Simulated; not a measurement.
# Pt on Pt (111), part 2 of 4

This session takes Pt and sets out to compare the adsorption sites of Pt.

DFT PBE+D3(BJ), scalar-relativistic, plane waves, PAW.

## Step 3: Start: Pt, hollow (nearest Pt)

input.yaml reads:

```yaml
crystal:
  lattice:
    - [5.5558884584, 0.0, 0.0]
    - [-2.7779442292, 4.8115405456, 0.0]
    - [0.0, 0.0, 25.8045458955]
  atoms:
    - { symbol: Pt, position: [0.3333333333, 0.1666666667, 0.329399325] }
    - { symbol: Pt, position: [0.3333333333, 0.6666666667, 0.329399325] }
    - { symbol: Pt, position: [0.8333333333, 0.1666666667, 0.329399325] }
    - { symbol: Pt, position: [0.8333333333, 0.6666666667, 0.329399325] }
    - { symbol: Pt, position: [0.6666666667, 0.3333333333, 0.4172978672] }
    - { symbol: Pt, position: [0.6666666667, 0.8333333333, 0.4172978672] }
    - { symbol: Pt, position: [0.1666666667, 0.3333333333, 0.4172978672] }
    - { symbol: Pt, position: [0.1666666667, 0.8333333333, 0.4172978672] }
    - { symbol: Pt, position: [0.0, 0.5, 0.5046029064] }
    - { symbol: Pt, position: [0.0, 0.0, 0.5046029064] }
    - { symbol: Pt, position: [0.5, 0.5, 0.5046029064] }
    - { symbol: Pt, position: [0.5, 0.0, 0.5046029064] }
    - { symbol: Pt, position: [0.3333333333, 0.6666666667, 0.5935036426] }
    - { symbol: Pt, position: [0.3333333333, 0.1666666667, 0.5935036426] }
    - { symbol: Pt, position: [0.8333333333, 0.6666666667, 0.5935036426] }
    - { symbol: Pt, position: [0.8333333333, 0.1666666667, 0.5935036426] }
    - { symbol: Pt, position: [0.0, 0.0, 0.6787599385] }
basis:
  ecutwfc: 420
kpoints:
  mp_grid: { grid: [6, 6, 1] }
hamiltonian:
  xc: pbe
  dispersion: d3bj
scf:
  occupations: { method: gaussian, width: 0.1 }
output:
  forces: true
  eigenvalues: true
  write_density: true
  write_potential: true
  elf: true
  volumetric_format: npy
relax:
  adjacent_minimum: "off"
  f_tol: 0.03
  max_steps: 70
  constraints: [{ sites: [0, 1, 2, 3, 4, 5, 6, 7] }]
efield:
  axis: 3
  dipole_correction: true
```

Run with:

```sh
$ dft run input.yaml --threads 4 --pin off --max-ram 10240MiB --backend cpu --events-out ev --progress --plain --runs-dir out
```

The program printed:

```text
Warning: RAYON_NUM_THREADS=4 ignored (pool sized by the plan → 4); use --threads N
Engine: dft, aarch64-unknown-linux-gnu
Pseudopotentials: kind: paw
Pseudopotential: Pt, paw, valence charge 18, recommended cutoff 420 eV (normal), Pt.paw
Functional definition: PBE
  parameter kappa = 0.804
  parameter beta = 0.06672455060314922
  exchange = pbe_x(kappa = kappa, mu = beta*pi^2/3)
  correlation = pbe_c(beta = beta)
Crystal: 17 atoms, lattice volume = 689.817 Å³
Basis set: ecut = 420 eV, 13539 PW (Γ), exchange–correlation on 80×80×360 points (8 copies of the dense FFT grid, shifted against one another)
Bands: 184, of which v1, the nominal top of the filled ones, is band 153 counted from 1 (152 counted from 0)
Symmetry: 6 space group operations
Space group: P3m1 (ITA 156), of the structure as read, at distance tolerance 8.8e-5 Å
k-points: 7 of 36 (time reversal used)
Non-local potential: Pt, projectors of the file, l = 0: 3, l = 1: 2, l = 2: 2, l = 3: 1
PAW form: soft (Blöchl's): semilocal exchange-correlation on the pseudo side does not see the compensation charge
PAW one-centre angular grid: Pt, 590 points (default); XC on 64 Gauss nodes
Initial density: superposition of atomic densities (neutral atoms: chi_scale 0, normalization atom), corrected by the library's trained network
Initial wavefunctions: pseudopotential atomic-orbital guess
Functional: x = pbe(κ = 0.804, μ = 0.2195149727645171), c = pbe(β = 0.06672455060314922)
SCF iter   1: F=—  HF=-212894.765588 eV  |F-HF|=—  |Δ(HF+E_count)|=         —  Δρ=8.02e-3  dr2=3.15e0  ethr=1.77e-3  p=0.115 e·Å  D=3.01e-2 V/Å  ΔV_dip=-0.78 eV  dr2_dipole=5.32e-1  V_vac-E_F(+/−)=4.42/5.19 eV  ⟨swp⟩=7.4  Hψ=5301  notcnv=0  defer=61
efield: sawtooth ramp at fractional position 0.9541 (placed from the atoms, in the widest stretch of the axis that holds none; the zero of the levels goes with the place), width 0.1000; the density the first Hamiltonian is built on has a dipole p = 0.115 e·Å; the dipole correction subtracts the counter field D = 3.01e-2 V/Å, which shifts the + side's vacuum level by -0.78 eV against the − side's; the planar-averaged density in the ramp window peaks in size at 1.3e-5 e/Å³
preconditioner: auto → LDOS  [metal: Δε(μ)=0.011 eV  Ē_g=7.086 eV  σ=0.100 eV  W_gap=0.06  n_scr=162 (ndim 8)  ℏωp=18.4 eV  f_vac=0.566  D(μ)=30.52/eV (n_scr^D=280)  β→1.0]
SCF iter   2: F=—  HF=-212894.729108 eV  |F-HF|=—  |Δ(HF+E_count)|=   3.65e-2  Δρ=3.56e-3  dr2=3.60e-1  ethr=1.03e-3  p=0.155 e·Å  D=4.07e-2 V/Å  ΔV_dip=-1.05 eV  dr2_dipole=6.82e-2  V_vac-E_F(+/−)=4.55/5.60 eV  ⟨swp⟩=1.9  Hψ=1502  notcnv=0  defer=117
SCF iter   3: F=—  HF=-212894.731863 eV  |F-HF|=—  |Δ(HF+E_count)|=   2.75e-3  Δρ=2.13e-3  dr2=1.34e-1  ethr=1.18e-4  p=0.149 e·Å  D=3.92e-2 V/Å  ΔV_dip=-1.01 eV  dr2_dipole=5.87e-3  V_vac-E_F(+/−)=4.56/5.57 eV  ⟨swp⟩=2.0  Hψ=1706  notcnv=0  defer=118
SCF iter   4: F=—  HF=-212894.720195 eV  |F-HF|=—  |Δ(HF+E_count)|=   1.17e-2  Δρ=8.26e-4  dr2=1.01e-2  ethr=4.37e-5  p=0.160 e·Å  D=4.20e-2 V/Å  ΔV_dip=-1.08 eV  dr2_dipole=2.55e-5  V_vac-E_F(+/−)=4.59/5.67 eV  ⟨swp⟩=2.0  Hψ=1728  notcnv=0  defer=118
SCF iter   5: F=—  HF=-212894.719124 eV  |F-HF|=—  |Δ(HF+E_count)|=   1.07e-3  Δρ=3.62e-4  dr2=3.07e-3  ethr=3.29e-6  p=0.158 e·Å  D=4.14e-2 V/Å  ΔV_dip=-1.07 eV  dr2_dipole=1.83e-4  V_vac-E_F(+/−)=4.59/5.66 eV  ⟨swp⟩=3.0  Hψ=2251  notcnv=0  defer=114
SCF iter   6: F=—  HF=-212894.719131 eV  |F-HF|=—  |Δ(HF+E_count)|=   7.03e-6  Δρ=1.91e-4  dr2=1.23e-3  ethr=1.00e-6  p=0.158 e·Å  D=4.14e-2 V/Å  ΔV_dip=-1.07 eV  dr2_dipole=4.80e-5  V_vac-E_F(+/−)=4.59/5.66 eV  ⟨swp⟩=1.1  Hψ=1148  notcnv=0  defer=114
SCF iter   7: F=—  HF=-212894.719119 eV  |F-HF|=—  |Δ(HF+E_count)|=   1.14e-5  Δρ=7.72e-5  dr2=1.16e-4  ethr=4.03e-7  p=0.158 e·Å  D=4.14e-2 V/Å  ΔV_dip=-1.07 eV  dr2_dipole=5.58e-6  V_vac-E_F(+/−)=4.59/5.66 eV  ⟨swp⟩=1.4  Hψ=1262  notcnv=0  defer=114
SCF iter   8: F=—  HF=-212894.719134 eV  |F-HF|=—  |Δ(HF+E_count)|=   1.46e-5  Δρ=3.03e-5  dr2=2.83e-5  ethr=3.79e-8  p=0.158 e·Å  D=4.15e-2 V/Å  ΔV_dip=-1.07 eV  dr2_dipole=3.84e-7  V_vac-E_F(+/−)=4.59/5.66 eV  ⟨swp⟩=2.0  Hψ=1659  notcnv=0  defer=114
SCF iter   9: F=-212894.719131 eV  HF=-212894.719134 eV  |F-HF|=2.44e-6  |Δ(HF+E_count)|=   1.06e-7  Δρ=1.72e-5  dr2=4.47e-6  ethr=7.35e-9  p=0.158 e·Å  D=4.14e-2 V/Å  ΔV_dip=-1.07 eV  dr2_dipole=3.63e-9  V_vac-E_F(+/−)=4.59/5.66 eV  ⟨swp⟩=22.1  Hψ=12812  notcnv=0
SCF 1 converged in 9 iterations: F = -212894.719131 eV  dr2 = 4.47e-6
relax step   1: F+E_penalty+E_count = -212894.71913142 eV  Δ(F+E_penalty+E_count) = +0.000e0 eV  max|allowed force component| = 2.017e0 eV/Å  Δτ_max = 0.0000 Å  (9 SCF iters, dr2 threshold 2.25e-5 eV, accepted)
[... 13 lines left out ...]
relax step   2: F+E_penalty+E_count = -212894.91572714 eV  Δ(F+E_penalty+E_count) = -1.966e-1 eV  max|allowed force component| = 7.671e-1 eV/Å  Δτ_max = 0.1949 Å  (8 SCF iters, dr2 threshold 1.00e-4 eV, accepted)
[... 11 lines left out ...]
relax step   3: F+E_penalty+E_count = -212894.94013139 eV  Δ(F+E_penalty+E_count) = -2.440e-2 eV  max|allowed force component| = 5.191e-2 eV/Å  Δτ_max = 0.0351 Å  (7 SCF iters, dr2 threshold 3.68e-5 eV, accepted)
[... 11 lines left out ...]
relax step   4: F+E_penalty+E_count = -212894.94058574 eV  Δ(F+E_penalty+E_count) = -4.543e-4 eV  max|allowed force component| = 1.459e-2 eV/Å  Δτ_max = 0.0100 Å  (8 SCF iters, accepted)
WARN: The output density's exchange-correlation potential varies sharply where the density is thin. Do not read a vacuum level from v_tot or v_xc, or from such a field of the output density. On a cell that repeats whose density bears no net charge and no dipole along the vacuum's axis use v_es (v_loc + v_h of the components); under efield.dipole_correction with no amplitude use v_es + v_field, which holds any external_charges[].barrier, or the levels of the report's work_function block, which leave it out; under a non-zero efield.amplitude the vacuum is tilted and has no level; on a cell that repeats and bears such a dipole with no correction it is tilted too, and efield.dipole_correction with no amplitude gives each side of its ramp a level where efield: is served; in a cell that repeats whose density bears a net charge (total_charge, or a fill off its count) it is curved and has none; of a slab under crystal.periodic whose density bears no net charge use v_es, which has a level on each side, short of where the two are joined; of another it falls or rises all the way out and has none; of a slab beside external_charges read slab_vacuum_level instead, which it has where they leave it neutral. The grid or the basis barely resolves most such structure, and the values can differ between equally converged runs; as a rule a tighter scf.convergence.dr2_threshold does not remove it. Where the density itself ripples (under the LDA too) a higher basis.ecutwfc lessens it. The files hold the spikes' plane waves up to the density's cutoff. Files: v_tot_of_output_density and the like, and their columns of v_z.tsv (output.write_potential); v_xc_of_output_density and the like, and their columns of v_comp_z.tsv (output.write_potential_components). Measured: with its Gaussian average of σ = 0.25 Å subtracted twice, the exchange-correlation potential is over 0.1 eV at 210 of the grid points where the equally averaged density (valence and model cores) is under 1e-3 e/Å³, and 0.226 eV at the most among them, at an averaged density of 9.8e-4 e/Å³. The input density's (outcome.potential() and, of a run that writes arrays, v_tot and v_xc) is over 0.1 eV, so measured, at 360 points of its own thin density, 0.226 eV at the most. See output.write_potential in the manual, Limitations
SCF converged after 8 iterations
Free energy (F): -212894.940586 eV
Harris-Foulkes:  -212894.940586 eV  (|F-HF|=1.85e-8)
Internal energy: -212894.781487 eV  (E = F + TS)
E sigma→0 (E₀):  -212894.861036 eV
Entropy (-TS):   -0.159099 eV (-9.359 meV/atom)
Fermi energy:    5.459900 eV
Dipole field:    D = 0.044930 V/Å  (p = 0.171281 e·Å, saw-weighted, corrected)
Work function:   Φ+ = 4.4948 eV   Φ− = 5.6542 eV
Levels:          The Fermi level and band energies are counted from a zero that moves with the ramp; work functions are not
--- Per-component energies (eV) ---
  E_band       = -7568.118169
  E_kinetic    = 10831.452247
  E_local      = -558651.014092  (includes V_loc(G=0)·N_el)
  E_nonlocal   = 3402.566583
  E_hartree    = 273440.462786
  E_xc         = -4441.208488
  E_vxc        = -5135.304737  (∫ρ·V_xc dr)
  E_paw        = -160719.808221  (= ΣΔE_a)
  E_vpaw       = -4907.628312  (= ΣTr[D̂ρ^β])
  E_aug_tail   = 0.003449  (compensation charges beyond the density's cutoff)
  E_efield     = 0.003848  (sawtooth field / dipole correction)
  E_vefield    = 10.743432  (∫n·V_field dr)
  E_ewald      = 223252.599711
  E_disp       = -9.839310  (pairwise vdW)
  E_smearing   = -0.159099  (= −TS)
  E_closure    = 0.000000  (closes the sum)
  Σ components = -212894.940586   (vs F -212894.940586, Δ=0.00e0)
--- Forces (eV/Å), atoms counted from 1 ---
  atom   1  Pt     0.01690058     0.00975755    -0.27323692
  atom   2  Pt     0.00000000    -0.00000000    -0.16677408
  atom   3  Pt    -0.01690058     0.00975755    -0.27323692
  atom   4  Pt     0.00000000    -0.01951510    -0.27323692
  atom   5  Pt     0.00000000    -0.00000000     0.34823231
  atom   6  Pt    -0.03538944    -0.02043210     0.22007352
  atom   7  Pt     0.00000000     0.04086421     0.22007352
  atom   8  Pt     0.03538944    -0.02043210     0.22007352
  atom   9  Pt    -0.00248205    -0.00143301     0.01459236
  atom  10  Pt    -0.00000000    -0.00000000    -0.00282645
  atom  11  Pt     0.00248205    -0.00143301     0.01459236
  atom  12  Pt     0.00000000     0.00286603     0.01459236
  atom  13  Pt     0.00000000     0.00000000    -0.01401224
  atom  14  Pt     0.01086680     0.00627395    -0.01172573
  atom  15  Pt     0.00000000    -0.01254790    -0.01172573
  atom  16  Pt    -0.01086680     0.00627395    -0.01172573
  atom  17  Pt     0.00000000     0.00000000    -0.01359511
  max |Σ_I F_I| component: 1.34e-4 eV/Å
--- Band table (eV; the first three rows and the last of 7) ---
  k-point 0: bands = ["-93.0521", "-93.0145", "-92.9972", "-92.9972", "-92.9733", "-92.9581", "-92.9581", "-92.9317", "-92.9018", "-92.8854", "-92.8854", "-92.5383", "-92.4972", "-92.4832", "-92.4832", "-92.4799", "-91.5991", "-47.4724", "-47.4500", "-47.4500", "-47.4267", "-47.4267", "-47.4261", "-47.4087", "-47.3750", "-47.2949", "-47.2949", "-47.2514", "-47.2083", "-47.2083", "-47.1888", "-47.1735", "-47.1735", "-47.1604", "-47.1380", "-47.1380", "-47.1238", "-47.1238", "-47.1170", "-47.1091", "-47.1091", "-47.1030", "-47.0663", "-47.0663", "-47.0306", "-47.0306", "-47.0237", "-46.9954", "-46.9954", "-46.9877", "-46.9632", "-46.9046", "-46.9046", "-46.7557", "-46.7557", "-46.7523", "-46.7523", "-46.7356", "-46.6585", "-46.6585", "-46.5444", "-46.4938", "-46.4819", "-46.4729", "-46.4729", "-46.0530", "-45.7788", "-45.7788", "-4.1650", "-2.9252", "-1.9105", "-1.6070", "-1.3949", "-1.3949", "-1.3596", "-1.2804", "-1.2150", "-1.2150", "-0.8303", "-0.7648", "-0.7648", "-0.7138", "-0.6287", "-0.6287", "-0.4239", "-0.4239", "-0.4105", "0.2349", "0.3440", "0.3440", "1.0427", "1.2039", "1.2039", "1.4962", "1.5672", "1.5731", "1.5731", "1.6494", "1.7644", "1.7644", "1.8883", "1.8883", "1.9440", "1.9440", "2.0683", "2.1450", "2.1450", "2.2050", "2.2988", "2.2988", "2.4094", "2.4094", "2.6747", "2.7361", "2.7361", "3.1093", "3.1217", "3.2227", "3.2227", "3.5684", "3.5766", "3.5766", "3.8388", "3.8447", "3.8447", "3.9631", "3.9631", "4.2376", "4.2376", "4.3660", "4.6165", "4.6165", "4.7938", "4.7938", "4.8301", "5.0626", "5.0626", "5.2592", "5.2592", "5.2635", "5.2855", "5.4138", "5.4138", "5.5387", "5.5387", "5.5543", "5.5663", "5.5663", "5.6116", "5.7115", "5.7508", "5.7508", "5.8016", "5.8935", "5.8935", "6.0525", "6.0525", "6.0632", "6.4143", "6.4542", "6.4542", "7.7041", "7.7961", "7.7961", "7.8083", "8.1443", "8.1473", "8.1473", "8.4865", "8.4865", "8.4869", "10.1194", "10.4560", "10.4560", "10.8642", "11.0468", "11.3817", "11.5088", "11.5088", "11.5108", "11.8804", "11.9064", "11.9064", "12.5742"]
[... 3 lines left out ...]
--- Relaxed structure (4 steps of the walk, 4 accepted, 0 SCFs on fresh bases) ---
  F+E_penalty+E_count = -212894.94058574 eV   max|allowed force component| = 1.459e-2 eV/Å
  atoms:
    - { symbol: Pt, position: [0.33333333333333326, 0.16666666666666663, 0.329399325] }
    - { symbol: Pt, position: [0.33333333333333326, 0.6666666666666666, 0.329399325] }
    - { symbol: Pt, position: [0.8333333333333335, 0.16666666666666663, 0.329399325] }
    - { symbol: Pt, position: [0.8333333333333335, 0.6666666666666666, 0.329399325] }
    - { symbol: Pt, position: [0.6666666666666667, 0.3333333333333333, 0.4172978672] }
    - { symbol: Pt, position: [0.6666666666666667, 0.8333333333333334, 0.4172978672] }
    - { symbol: Pt, position: [0.16666666666666669, 0.3333333333333333, 0.4172978672] }
    - { symbol: Pt, position: [0.16666666666666677, 0.8333333333333334, 0.4172978672] }
    - { symbol: Pt, position: [-0.001538171369177388, 0.49923091431541133, 0.5052277267037096] }
    - { symbol: Pt, position: [-1.088453945619071e-17, -1.6646942698368682e-17, 0.504139246870334] }
    - { symbol: Pt, position: [0.5007690856845887, 0.49923091431541133, 0.5052277267037096] }
    - { symbol: Pt, position: [0.5007690856845887, 0.0015381713691773667, 0.5052277267037096] }
    - { symbol: Pt, position: [0.33333333333333326, 0.6666666666666666, 0.5939031304397739] }
    - { symbol: Pt, position: [0.33807631162657326, 0.16903815581328666, 0.5941570896504298] }
    - { symbol: Pt, position: [0.8309618441867135, 0.6619236883734267, 0.5941570896504298] }
    - { symbol: Pt, position: [0.8309618441867134, 0.16903815581328666, 0.5941570896504298] }
    - { symbol: Pt, position: [-1.0884539456190712e-17, -1.6646942698368685e-17, 0.6719397874636529] }
```

Run time: 2.1 min. Hardware: 4 threads of Arm Neoverse V2, shared host; peak memory 2.7 GiB.

The steps of the relaxation:

```csv
step,E - E(step 1) (eV/cell),largest force component (eV/Å)
1,0.0000,2.0173
2,-0.1966,0.7671
3,-0.2210,0.0519
4,-0.2215,0.0146
```

Step 1 is the start.

This gives work function 4.49 eV (top face), 5.65 eV (bottom face); dipole along +c 0.171 e·Å per cell.

Plane-averaged electrostatic potential energy of an electron across the slab, counted from the Fermi level:

z (Å), V (eV) and a bar:
```
     2.58       5.65 ##############################
     2.87       5.65 ##############################
     3.44       5.65 ##############################
     3.73       5.65 ##############################
     4.30       5.65 ##############################
     4.59       5.65 ##############################
     5.16       5.65 ##############################
     5.45       5.64 ##############################
     6.02       5.59 ##############################
     6.31       5.51 ##############################
     6.88       4.88 #############################
     7.17       3.89 ############################
     7.74      -4.65 ###################
     8.03     -14.70 #########
     8.60     -23.53 
     8.89     -17.63 ######
     9.46      -1.10 #######################
     9.75      -0.70 #######################
    10.04      -6.49 ##################
    10.61     -23.13 
    10.90     -23.54 
    11.47      -7.55 ################
    11.76      -1.18 #######################
    12.33      -7.54 ################
    12.62     -17.19 #######
    13.19     -23.13 
    13.48     -16.22 ########
    14.05      -0.63 ########################
    14.34      -0.77 #######################
    14.91     -16.82 #######
    15.20     -23.34 
    15.77     -16.11 ########
    16.06      -6.19 ##################
    16.34       0.18 ########################
    16.92      -0.42 ########################
    17.20      -1.71 ######################
    17.78      -0.28 ########################
    18.06       1.96 ##########################
    18.64       4.07 ############################
    18.92       4.31 #############################
    19.50       4.46 #############################
    19.78       4.48 #############################
    20.36       4.49 #############################
    20.64       4.49 #############################
    21.22       4.49 #############################
    21.50       4.50 #############################
    22.08       4.50 #############################
    22.36       4.50 #############################
    22.94       4.50 #############################
    23.22       4.50 #############################
```

Density in a lattice plane of the grid's cell (edges 5.56 and 25.80 Å, at 0.167 of the third edge), which holds Pt.

Ten even steps from ' ' (0.00 e/Å³) to '@' (11.17 e/Å³):
```
            
            
            
            
            
            
            
    @@....@@
            
....  ....  
            
            
    ++    ++
    ::    ::
            
            
            
            
            
            
```
Columns run along the first of these edges and rows up along the second, over one cell in 6 and 20 even steps from the bottom left corner. Atoms in the plane (fractional): Pt at (0.33, 0.33), Pt at (0.83, 0.33), Pt at (0.34, 0.59), Pt at (0.83, 0.59).

ELF in the same plane.

Ten even steps from ' ' (0.00) to '@' (0.67):
```
            
            
            
            
            
------    --
====--::::--
++++@@++++@@
------------
++++--++++--
----::----::
====--====--
====@@====@@
====##====##
    ..    ..
            
            
            
            
            
```
Columns run along the first of these edges and rows up along the second, over one cell in 6 and 20 even steps from the bottom left corner. Atoms in the plane (fractional): Pt at (0.33, 0.33), Pt at (0.83, 0.33), Pt at (0.34, 0.59), Pt at (0.83, 0.59).

Both are smooth fields of the valence electrons: close to the nuclei they are not physical.

[end of part 2 of 4]
